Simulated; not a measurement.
**N: biaxial against axial strain**

The task, for N: map the energy over biaxial and axial strain.

Program: an electronic-structure code. Level of theory: DFT LDA, scalar-relativistic, plane waves, PAW. These are calculated values, not measurements.

## 1. The structure to begin with

The structure is cubic, space group Fm-3m (No. 225). The conventional cell has a = 3.108 Å, b = 3.108 Å, c = 3.108 Å, α = 90.00°, β = 90.00°, γ = 90.00°. N (site symmetry m-3m) has 12 N at 2.20 Å as nearest neighbours.

As a file:

```cif
data_structure
_symmetry_space_group_name_H-M 'Fm-3m'
_symmetry_Int_Tables_number 225
_cell_length_a 3.1076
_cell_length_b 3.1076
_cell_length_c 3.1076
_cell_angle_alpha 90.000
_cell_angle_beta 90.000
_cell_angle_gamma 90.000
_cell_volume 30.01
loop_
_atom_site_label
_atom_site_type_symbol
_atom_site_symmetry_multiplicity
_atom_site_Wyckoff_symbol
_atom_site_fract_x
_atom_site_fract_y
_atom_site_fract_z
_atom_site_occupancy
N1 N 4 a 0.00000 0.00000 0.00000 1
```

The structure comes from the Materials Project (structure only).

## 2. Probe: one point at the start

Input file input.yaml:

```yaml
crystal:
  lattice:
    - [0.0, 1.55380861, 1.55380861]
    - [1.55380861, 0.0, 1.55380861]
    - [1.55380861, 1.55380861, 0.0]
  atoms:
    - { symbol: "N", position: [0.0, 0.0, 0.0] }
basis:
  ecutwfc: 420
kpoints:
  mp_grid: { grid: [10, 10, 10] }
hamiltonian:
  xc: lda
scf:
  occupations: { method: gaussian, width: 0.1 }
output:
  forces: true
  stress: true
  eigenvalues: true
```

Started as:

```
> dft run input.yaml --threads 1 --pin off --max-ram 1228MiB --backend cpu --events-out ev --progress --plain --runs-dir out
```

Standard output, cut to the lines that bear on the results:

```text
Warning: RAYON_NUM_THREADS=1 ignored (pool sized by the plan → 1); use --threads N
[...]
Pseudopotentials: kind: paw
Pseudopotential: N, paw, valence charge 5, recommended cutoff 420 eV (normal), N.paw
Functional definition: SPW92
[...]
Crystal: 1 atoms, lattice volume = 7.503 Å³
Basis set: ecut = 420 eV, 137 PW (Γ)
Bands: 7, of which v1, the nominal top of the filled ones, is band 3 counted from 1 (2 counted from 0)
Symmetry: 48 space group operations
Space group: Fm-3m (ITA 225), of the structure as read, at distance tolerance 2.0e-5 Å
k-points: 47 of 1000
[...]
SCF iter   1: F=—  HF=-369.441772 eV  |F-HF|=—  |Δ(HF+E_count)|=         —  Δρ=8.74e-3  dr2=3.66e-3  ethr=1.77e-3  ⟨swp⟩=5.1  Hψ=2327  notcnv=0
[...]
SCF iter   7: F=-369.439856 eV  HF=-369.439856 eV  |F-HF|=9.24e-9  |Δ(HF+E_count)|=   3.01e-7  Δρ=1.66e-5  dr2=1.29e-8  ethr=2.00e-9  ⟨swp⟩=3.6  Hψ=1272  notcnv=0
[...]
SCF converged after 7 iterations
Free energy (F): -369.439856 eV
[...]
E sigma→0 (E₀):  -369.437581 eV
Entropy (-TS):   -0.004551 eV (-4.551 meV/atom)
Fermi energy:    8.165835 eV
[...]
--- Forces (eV/Å), atoms counted from 1 ---
  atom   1  N     -0.00000000    -0.00000000    -0.00000000
[...]
--- Stress (GPa, compression-positive) ---
      -12.644916       0.000000      -0.000000
        0.000000     -12.644916       0.000000
       -0.000000       0.000000     -12.644916
  P = ⅓ Tr σ = -12.6449 GPa (-126.449 kbar)
--- Band table (eV; the first three rows and the last of 47) ---
  k-point 0: bands = ["-11.9253", "12.1668", "12.1668", "12.1668", "31.7407", "39.9282", "39.9282"]
[...]
```

It took 0.53 s on 1 thread of an x86-64 CPU, shared host; peak memory 0.37 GiB.

The cell is taken as given, not relaxed at this level.

## 3. Zero of the scan

Edit input.yaml of step 2 so:

```diff
@@ -10,3 +10,3 @@
 kpoints:
-  mp_grid: { grid: [10, 10, 10] }
+  mp_grid: { grid: [26, 26, 26] }
 hamiltonian:
@@ -14,3 +14,3 @@
 scf:
-  occupations: { method: gaussian, width: 0.1 }
+  occupations: { method: gaussian, width: 0.15 }
 output:
```

Started as:

```
> dft run input.yaml --threads 1 --pin off --max-ram 1228MiB --backend cpu --events-out ev --progress --plain --runs-dir out
```

Standard output, cut to the lines that bear on the results:

```text
Warning: RAYON_NUM_THREADS=1 ignored (pool sized by the plan → 1); use --threads N
[...]
[... 3 set-up lines as earlier in the session ...]
[...]
Crystal: 1 atoms, lattice volume = 7.503 Å³
Basis set: ecut = 420 eV, 137 PW (Γ)
Bands: 7, of which v1, the nominal top of the filled ones, is band 3 counted from 1 (2 counted from 0)
[... 2 set-up lines as earlier in the session ...]
k-points: 511 of 17576
[...]
SCF iter   1: F=—  HF=-369.445574 eV  |F-HF|=—  |Δ(HF+E_count)|=         —  Δρ=8.41e-3  dr2=3.36e-3  ethr=1.77e-3  ⟨swp⟩=5.1  Hψ=25082  notcnv=0
[...]
SCF iter   7: F=-369.443728 eV  HF=-369.443728 eV  |F-HF|=1.11e-8  |Δ(HF+E_count)|=   3.43e-7  Δρ=1.81e-5  dr2=1.54e-8  ethr=2.00e-9  ⟨swp⟩=3.5  Hψ=13537  notcnv=0
[...]
SCF converged after 7 iterations
Free energy (F): -369.443728 eV
[...]
E sigma→0 (E₀):  -369.439443 eV
Entropy (-TS):   -0.008570 eV (-8.570 meV/atom)
Fermi energy:    8.104721 eV
[...]
--- Forces (eV/Å), atoms counted from 1 ---
  atom   1  N     -0.00000000     0.00000000     0.00000000
[...]
--- Stress (GPa, compression-positive) ---
      -12.017383       0.000000       0.000000
        0.000000     -12.017383      -0.000000
       -0.000000       0.000000     -12.017383
  P = ⅓ Tr σ = -12.0174 GPa (-120.174 kbar)
--- Band table (eV; the first three rows and the last of 511) ---
  k-point 0: bands = ["-11.9239", "12.1698", "12.1698", "12.1698", "31.7424", "39.9289", "39.9289"]
[...]
```

Run time: 3 s. Hardware: 1 thread of an x86-64 CPU, shared host; peak memory 0.42 GiB.

The reference gives a free energy of -369.4437 eV, pressure -12.02 GPa, largest force 0.000 eV/Å and gap on the mesh none (metal).

## 4. Next: biaxial against axial strain

The cell is strained by p along both x and y and by q along z, with fractional coordinates fixed.

## 5. p = -0.050, q = -0.050

Edit input.yaml of step 3 so:

```diff
@@ -2,5 +2,5 @@
   lattice:
-    - [0.0, 1.55380861, 1.55380861]
-    - [1.55380861, 0.0, 1.55380861]
-    - [1.55380861, 1.55380861, 0.0]
+    - [0.0, 1.4761181795, 1.4761181795]
+    - [1.4761181795, 0.0, 1.4761181795]
+    - [1.4761181795, 1.4761181795, 0.0]
   atoms:
```

Started as:

```
> dft run input.yaml --threads 1 --pin off --max-ram 1228MiB --backend cpu --events-out ev --progress --plain --runs-dir out
```

Standard output, cut to the lines that bear on the results:

```text
Warning: RAYON_NUM_THREADS=1 ignored (pool sized by the plan → 1); use --threads N
[...]
[... 3 set-up lines as earlier in the session ...]
[...]
Crystal: 1 atoms, lattice volume = 6.433 Å³
Basis set: ecut = 420 eV, 137 PW (Γ)
Bands: 7, of which v1, the nominal top of the filled ones, is band 3 counted from 1 (2 counted from 0)
[... 1 set-up line as earlier in the session ...]
Space group: Fm-3m (ITA 225), of the structure as read, at distance tolerance 1.9e-5 Å
k-points: 511 of 17576
[...]
SCF iter   1: F=—  HF=-369.419656 eV  |F-HF|=—  |Δ(HF+E_count)|=         —  Δρ=1.03e-2  dr2=3.99e-3  ethr=1.77e-3  ⟨swp⟩=5.0  Hψ=25538  notcnv=0
[...]
SCF iter   7: F=-369.417669 eV  HF=-369.417669 eV  |F-HF|=5.44e-9  |Δ(HF+E_count)|=   2.07e-7  Δρ=1.45e-5  dr2=7.92e-9  ethr=2.00e-9  ⟨swp⟩=5.6  Hψ=17731  notcnv=0
[...]
SCF converged after 7 iterations
Free energy (F): -369.417669 eV
[...]
E sigma→0 (E₀):  -369.414389 eV
Entropy (-TS):   -0.006560 eV (-6.560 meV/atom)
Fermi energy:    10.790738 eV
[...]
--- Forces (eV/Å), atoms counted from 1 ---
  atom   1  N     -0.00000000     0.00000000     0.00000000
[...]
--- Stress (GPa, compression-positive) ---
       24.548491       0.000000       0.000000
        0.000000      24.548491       0.000000
        0.000000       0.000000      24.548491
  P = ⅓ Tr σ = 24.5485 GPa (245.485 kbar)
--- Band table (eV; the first three rows and the last of 511) ---
  k-point 0: bands = ["-11.3365", "15.6893", "15.6893", "15.6893", "38.5186", "44.6334", "44.6334"]
[...]
```

Wall time 4.1 s (1 thread of an x86-64 CPU, shared host); peak memory 0.42 GiB.

## 6. At p = -0.050, q = 0.000

Edit input.yaml of step 5 so:

```diff
@@ -2,4 +2,4 @@
   lattice:
-    - [0.0, 1.4761181795, 1.4761181795]
-    - [1.4761181795, 0.0, 1.4761181795]
+    - [0.0, 1.4761181795, 1.55380861]
+    - [1.4761181795, 0.0, 1.55380861]
     - [1.4761181795, 1.4761181795, 0.0]
```

Started as:

```
> dft run input.yaml --threads 1 --pin off --max-ram 1228MiB --backend cpu --events-out ev --progress --plain --runs-dir out
```

Standard output, cut to the lines that bear on the results:

```text
[...]
SCF converged after 7 iterations
Free energy (F): -369.470658 eV
[...]
E sigma→0 (E₀):  -369.467321 eV
Entropy (-TS):   -0.006673 eV (-6.673 meV/atom)
Fermi energy:    9.833392 eV
[...]
--- Forces (eV/Å), atoms counted from 1 ---
  atom   1  N      0.00000000     0.00000000     0.00000000
[...]
--- Stress (GPa, compression-positive) ---
        1.910508       0.000000       0.000000
        0.000000       1.910508       0.000000
        0.000000       0.000000      24.275570
  P = ⅓ Tr σ = 9.3655 GPa (93.655 kbar)
--- Band table (eV; the first three rows and the last of 1330) ---
  k-point 0: bands = ["-11.5382", "14.3713", "14.5046", "14.5046", "36.1530", "42.5723", "43.3163"]
[...]
```

It took 7.2 s on 1 thread of an x86-64 CPU, shared host; peak memory 0.48 GiB.

## 7. p = -0.050, q = 0.050

Edit input.yaml of step 6 so:

```diff
@@ -2,4 +2,4 @@
   lattice:
-    - [0.0, 1.4761181795, 1.55380861]
-    - [1.4761181795, 0.0, 1.55380861]
+    - [0.0, 1.4761181795, 1.6314990405]
+    - [1.4761181795, 0.0, 1.6314990405]
     - [1.4761181795, 1.4761181795, 0.0]
```

Started as:

```
> dft run input.yaml --threads 1 --pin off --max-ram 1228MiB --backend cpu --events-out ev --progress --plain --runs-dir out
```

Standard output, cut to the lines that bear on the results:

```text
[...]
SCF converged after 7 iterations
Free energy (F): -369.515176 eV
[...]
E sigma→0 (E₀):  -369.511744 eV
Entropy (-TS):   -0.006864 eV (-6.864 meV/atom)
Fermi energy:    8.982276 eV
[...]
--- Forces (eV/Å), atoms counted from 1 ---
  atom   1  N      0.00000000     0.00000000     0.00000000
[...]
--- Stress (GPa, compression-positive) ---
      -13.617196       0.000000       0.000000
        0.000000     -13.617196       0.000000
        0.000000       0.000000      17.537519
  P = ⅓ Tr σ = -3.2323 GPa (-32.323 kbar)
--- Band table (eV; the first three rows and the last of 1330) ---
  k-point 0: bands = ["-11.7282", "13.0994", "13.4502", "13.4502", "33.9791", "40.7766", "42.2130"]
[...]
```

Wall time 9 s (1 thread of an x86-64 CPU, shared host); peak memory 0.49 GiB.

## 8. At p = 0.000, q = -0.050

Edit input.yaml of step 7 so:

```diff
@@ -2,5 +2,5 @@
   lattice:
-    - [0.0, 1.4761181795, 1.6314990405]
-    - [1.4761181795, 0.0, 1.6314990405]
-    - [1.4761181795, 1.4761181795, 0.0]
+    - [0.0, 1.55380861, 1.4761181795]
+    - [1.55380861, 0.0, 1.4761181795]
+    - [1.55380861, 1.55380861, 0.0]
   atoms:
```

Started as:

```
> dft run input.yaml --threads 1 --pin off --max-ram 1228MiB --backend cpu --events-out ev --progress --plain --runs-dir out
```

Standard output, cut to the lines that bear on the results:

```text
[...]
SCF converged after 7 iterations
Free energy (F): -369.478081 eV
[...]
E sigma→0 (E₀):  -369.474190 eV
Entropy (-TS):   -0.007783 eV (-7.783 meV/atom)
Fermi energy:    8.925513 eV
[...]
--- Forces (eV/Å), atoms counted from 1 ---
  atom   1  N      0.00000000    -0.00000000    -0.00000000
[...]
--- Stress (GPa, compression-positive) ---
        4.395290      -0.000000       0.000000
       -0.000000       4.395290       0.000000
        0.000000       0.000000     -17.161721
  P = ⅓ Tr σ = -2.7904 GPa (-27.904 kbar)
--- Band table (eV; the first three rows and the last of 1330) ---
  k-point 0: bands = ["-11.7333", "13.2740", "13.2740", "13.3180", "33.9007", "41.2681", "41.2681"]
[...]
```

Wall time 7.7 s (1 thread of an x86-64 CPU, shared host); peak memory 0.5 GiB.

## 9. At p = 0.000, q = 0.050

Edit input.yaml of step 8 so:

```diff
@@ -2,4 +2,4 @@
   lattice:
-    - [0.0, 1.55380861, 1.4761181795]
-    - [1.55380861, 0.0, 1.4761181795]
+    - [0.0, 1.55380861, 1.6314990405]
+    - [1.55380861, 0.0, 1.6314990405]
     - [1.55380861, 1.55380861, 0.0]
```

Started as:

```
> dft run input.yaml --threads 1 --pin off --max-ram 1228MiB --backend cpu --events-out ev --progress --plain --runs-dir out
```

Standard output, cut to the lines that bear on the results:

```text
Warning: RAYON_NUM_THREADS=1 ignored (pool sized by the plan → 1); use --threads N
[...]
[... 3 set-up lines as earlier in the session ...]
[...]
Crystal: 1 atoms, lattice volume = 7.878 Å³
Basis set: ecut = 420 eV, 169 PW (Γ)
Bands: 7, of which v1, the nominal top of the filled ones, is band 3 counted from 1 (2 counted from 0)
Symmetry: 16 space group operations
Space group: I4/mmm (ITA 139), of the structure as read, at distance tolerance 2.0e-5 Å
k-points: 1330 of 17576
[...]
SCF iter   1: F=—  HF=-369.421200 eV  |F-HF|=—  |Δ(HF+E_count)|=         —  Δρ=7.93e-3  dr2=3.13e-3  ethr=1.77e-3  ⟨swp⟩=5.0  Hψ=65273  notcnv=0
[...]
SCF iter   7: F=-369.419488 eV  HF=-369.419488 eV  |F-HF|=3.96e-9  |Δ(HF+E_count)|=   1.23e-7  Δρ=1.04e-5  dr2=5.40e-9  ethr=2.00e-9  ⟨swp⟩=5.6  Hψ=45559  notcnv=0
[...]
SCF converged after 7 iterations
Free energy (F): -369.419488 eV
[...]
E sigma→0 (E₀):  -369.415410 eV
Entropy (-TS):   -0.008156 eV (-8.156 meV/atom)
Fermi energy:    7.318192 eV
[...]
--- Forces (eV/Å), atoms counted from 1 ---
  atom   1  N     -0.00000000    -0.00000000    -0.00000000
[...]
--- Stress (GPa, compression-positive) ---
      -24.906305      -0.000000       0.000000
       -0.000000     -24.906305       0.000000
        0.000000       0.000000      -9.654844
  P = ⅓ Tr σ = -19.8225 GPa (-198.225 kbar)
--- Band table (eV; the first three rows and the last of 1330) ---
  k-point 0: bands = ["-12.1013", "11.0625", "11.1801", "11.1801", "29.7890", "38.1596", "38.8008"]
[...]
```

Run time: 7.5 s. Hardware: 1 thread of an x86-64 CPU, shared host; peak memory 0.51 GiB.

(Part 1 of 2 ends here.)
